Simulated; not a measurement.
# Molecular dynamics of Na₁₅Se₄S₄, charge -1

Input file:

```yaml
crystal:
  lattice:
    - [9.385066, 0.0, 0.0]
    - [0.0, 9.385066, 0.0]
    - [0.0, 0.0, 6.650507]
  atoms:
    - { symbol: Na, position: [0.25, 0.0, 0.75658] }
    - { symbol: Na, position: [0.0, 0.25, 0.24342] }
    - { symbol: Na, position: [0.25, 0.0, 0.24342] }
    - { symbol: Na, position: [0.0, 0.25, 0.75658] }
    - { symbol: Se, position: [0.25, 0.25, 0.5] }
    - { symbol: S, position: [0.0, 0.0, 0.0] }
    - { symbol: Na, position: [0.25, 0.5, 0.75658] }
    - { symbol: Na, position: [0.0, 0.75, 0.24342] }
    - { symbol: Na, position: [0.25, 0.5, 0.24342] }
    - { symbol: Na, position: [0.0, 0.75, 0.75658] }
    - { symbol: Se, position: [0.25, 0.75, 0.5] }
    - { symbol: S, position: [0.0, 0.5, 0.0] }
    - { symbol: Na, position: [0.75, 0.0, 0.75658] }
    - { symbol: Na, position: [0.5, 0.25, 0.24342] }
    - { symbol: Na, position: [0.75, 0.0, 0.24342] }
    - { symbol: Na, position: [0.5, 0.25, 0.75658] }
    - { symbol: Se, position: [0.75, 0.25, 0.5] }
    - { symbol: S, position: [0.5, 0.0, 0.0] }
    - { symbol: Na, position: [0.75, 0.5, 0.75658] }
    - { symbol: Na, position: [0.5, 0.75, 0.24342] }
    - { symbol: Na, position: [0.75, 0.5, 0.24342] }
    - { symbol: Se, position: [0.75, 0.75, 0.5] }
    - { symbol: S, position: [0.5, 0.5, 0.0] }
total_charge: -1
basis:
  ecutwfc: 500.0
kpoints:
  mp_grid: { grid: [1, 1, 2] }
hamiltonian:
  xc: r2scan
scf:
  occupations: { method: fermi_dirac, width: 0.05 }
  lower_state_search: "off"
md:
  timestep: 2
  n_steps: 20
  ensemble: nvt_langevin
  temperature: 500.0
  initial_velocities: maxwell_boltzmann
  seed: 183985
  friction: 0.005
```

Run as:

```bash
$ dft run input.yaml --threads 2 --pin off --max-ram 5120MiB --backend cpu --events-out ev --progress --plain --runs-dir out
```

It starts from an unrelaxed structure (largest force component 0.55 eV/Å).

Output, in part (step lines):

```
md step     0: t =     0.00 fs  T =   478.3 K  F+E_penalty+E_count = -47888.89913562 eV  E_kin = 1.421860 eV  (8 SCF iters)
md step     1: t =     2.00 fs  T =   473.7 K  F+E_penalty+E_count = -47888.88959704 eV  E_kin = 1.408267 eV  (7 SCF iters)
md step     2: t =     4.00 fs  T =   462.0 K  F+E_penalty+E_count = -47888.87364331 eV  E_kin = 1.373631 eV  (7 SCF iters)
md step     3: t =     6.00 fs  T =   457.5 K  F+E_penalty+E_count = -47888.85065152 eV  E_kin = 1.360269 eV  (7 SCF iters)
md step     4: t =     8.00 fs  T =   421.4 K  F+E_penalty+E_count = -47888.82130582 eV  E_kin = 1.252721 eV  (7 SCF iters)
md step     5: t =    10.00 fs  T =   437.4 K  F+E_penalty+E_count = -47888.78555236 eV  E_kin = 1.300314 eV  (5 SCF iters)
md step     6: t =    12.00 fs  T =   408.9 K  F+E_penalty+E_count = -47888.74286358 eV  E_kin = 1.215679 eV  (5 SCF iters)
md step     7: t =    14.00 fs  T =   368.3 K  F+E_penalty+E_count = -47888.69602062 eV  E_kin = 1.094977 eV  (5 SCF iters)
md step     8: t =    16.00 fs  T =   352.5 K  F+E_penalty+E_count = -47888.64608838 eV  E_kin = 1.048094 eV  (5 SCF iters)
md step     9: t =    18.00 fs  T =   369.7 K  F+E_penalty+E_count = -47888.59096480 eV  E_kin = 1.099146 eV  (5 SCF iters)
md step    10: t =    20.00 fs  T =   362.8 K  F+E_penalty+E_count = -47888.52999717 eV  E_kin = 1.078637 eV  (7 SCF iters)
md step    11: t =    22.00 fs  T =   342.0 K  F+E_penalty+E_count = -47888.46523121 eV  E_kin = 1.016813 eV  (5 SCF iters)
md step    12: t =    24.00 fs  T =   318.6 K  F+E_penalty+E_count = -47888.39972920 eV  E_kin = 0.947081 eV  (5 SCF iters)
md step    13: t =    26.00 fs  T =   298.6 K  F+E_penalty+E_count = -47888.33702914 eV  E_kin = 0.887685 eV  (5 SCF iters)
md step    14: t =    28.00 fs  T =   276.1 K  F+E_penalty+E_count = -47888.27845316 eV  E_kin = 0.820911 eV  (5 SCF iters)
md step    15: t =    30.00 fs  T =   258.7 K  F+E_penalty+E_count = -47888.22200383 eV  E_kin = 0.769049 eV  (5 SCF iters)
md step    16: t =    32.00 fs  T =   268.1 K  F+E_penalty+E_count = -47888.16649557 eV  E_kin = 0.796921 eV  (5 SCF iters)
md step    17: t =    34.00 fs  T =   269.5 K  F+E_penalty+E_count = -47888.11498817 eV  E_kin = 0.801203 eV  (5 SCF iters)
md step    18: t =    36.00 fs  T =   256.2 K  F+E_penalty+E_count = -47888.06964633 eV  E_kin = 0.761683 eV  (5 SCF iters)
md step    19: t =    38.00 fs  T =   257.2 K  F+E_penalty+E_count = -47888.03272026 eV  E_kin = 0.764721 eV  (5 SCF iters)
md step    20: t =    40.00 fs  T =   278.8 K  F+E_penalty+E_count = -47888.00372730 eV  E_kin = 0.828820 eV  (7 SCF iters)
```

All steps were run. The mean temperature of the second half is 42 % below the set value. A run of 0.04 ps of so small a system gives no equilibrium averages. Limits of this set-up: coarse k mesh, charged cell in a uniform background, uncorrected.

Mean squared displacements from the first frame to the last, about the centre of mass: Na 0.05 Å², Se 0.02 Å², S 0.01 Å².

Last frame:

```xyz
23
Lattice="9.3851 0.0000 0.0000 0.0000 9.3851 0.0000 0.0000 0.0000 6.6505" Properties=species:S:1:pos:R:3
Na 2.391 0.066 4.995
Na 0.060 2.162 1.837
Na 2.504 0.054 1.658
Na 0.018 2.403 4.962
Se 2.298 2.357 3.264
S 0.037 0.032 -0.102
Na 2.560 4.610 5.169
Na 0.067 6.938 1.675
Na 2.221 4.617 1.490
Na 0.034 7.139 5.066
Se 2.347 7.022 3.271
S 0.035 4.685 -0.089
Na 7.101 -0.226 5.253
Na 4.870 2.325 1.675
Na 7.062 -0.148 1.659
Na 4.966 2.586 5.286
Se 7.017 2.354 3.119
S 4.732 0.041 0.061
Na 6.944 4.774 4.857
Na 4.624 7.303 1.682
Na 6.951 4.928 1.508
Se 7.074 7.019 3.481
S 4.737 4.598 0.084
```

Time of the run: 8.5 min on 2 threads of Arm Neoverse V2, with other jobs on the host, peak memory 2 GiB.
